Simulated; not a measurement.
# TiO₂: geometry and vibrations

What shape does TiO₂ take? The plan is to relax it, check the end point by its vibrations and derive ideal-gas thermochemistry.

Computed with an electronic-structure code, Gaussian basis. Level: RKS PBE0-D4/def2-TZVP.

Plan: relaxation at PBE0-D4/def2-TZVP; harmonic vibrations at the same level.

1 further run of the same task is left out (set aside as unsound or not needed).

### Step 1. The system as given

3 atoms, charge 0, spin multiplicity 1.

Atoms are counted from 1 here; the program's logs count them from 0.

Bond lengths: O1–Ti2 1.630 Å, Ti2–O3 1.630 Å. Angles: O1–Ti2–O3 113.5°.

Geometry (Å):

```xyz
3
O2Ti
O     0.93416    0.93166    0.45530
Ti    0.13208   -0.48159    0.32458
O    -1.06625   -0.45008   -0.77988
```

The start is a GFN2-xTB geometry.

### Step 2. Optimising with PBE0-D4/def2-TZVP

Contents of in.yaml:

```yaml
crystal:
  periodic: [false, false, false]
  atoms:
    - {symbol: O, position_ang: [0.934160, 0.931660, 0.455300]}
    - {symbol: Ti, position_ang: [0.132080, -0.481590, 0.324580]}
    - {symbol: O, position_ang: [-1.066250, -0.450080, -0.779880]}
basis:
  gaussian: {orbitals: def2-TZVP}
hamiltonian: {xc: pbe0, dispersion: d4}
relax: {f_tol: 0.005, max_steps: 150}
```

After this run come: Vibrations by finite differences.

Before running them: what should the planned runs give, taken together? Wanted: point group; shift from the start; total energy; dispersion term; dipole moment; lowest, highest wavenumber; zero-point energy.

**Answer**, as computed:

```
                  quantity            value
               point group              C2v
                     steps                5
shift from the start (rms)          0.016 Å
              total energy   -27201.9509 eV
           dispersion term          -42 meV
             dipole moment           6.82 D
lowest, highest wavenumber   349, 1060 cm⁻¹
         zero-point energy     3.5 kcal/mol
       entropy at 298.15 K  258.1 J/(mol K)
```

What this shows: The relaxed geometry lies 0.016 Å (rms) from the start; the bond that changed most is O1–Ti2, from 1.630 to 1.628 Å. No mode is imaginary: a true minimum at this level. The stiffest mode, 1060 cm⁻¹, is a Ti–O stretch. The largest Mulliken charge, +1.18 e, sits on Ti2.

**Sources of the measured values.**

From NIST CCCBDB Release 22 (SRD 101), experimental dipoles, for the gas of O2Ti: dipole moment 6.33 D.

Wall time of the runs with 3 atoms in the input: PBE0-D4/def2-TZVPP single point, 1.1 s; PBE0-D4/def2-TZVP vibrational analysis, 3.1 s; PBE0-D4/def2-TZVP relaxation, 3.3 s. They ran on 2 threads (processor not recorded). The times give a sense of scale, and aren't a controlled comparison. The program was a development build.
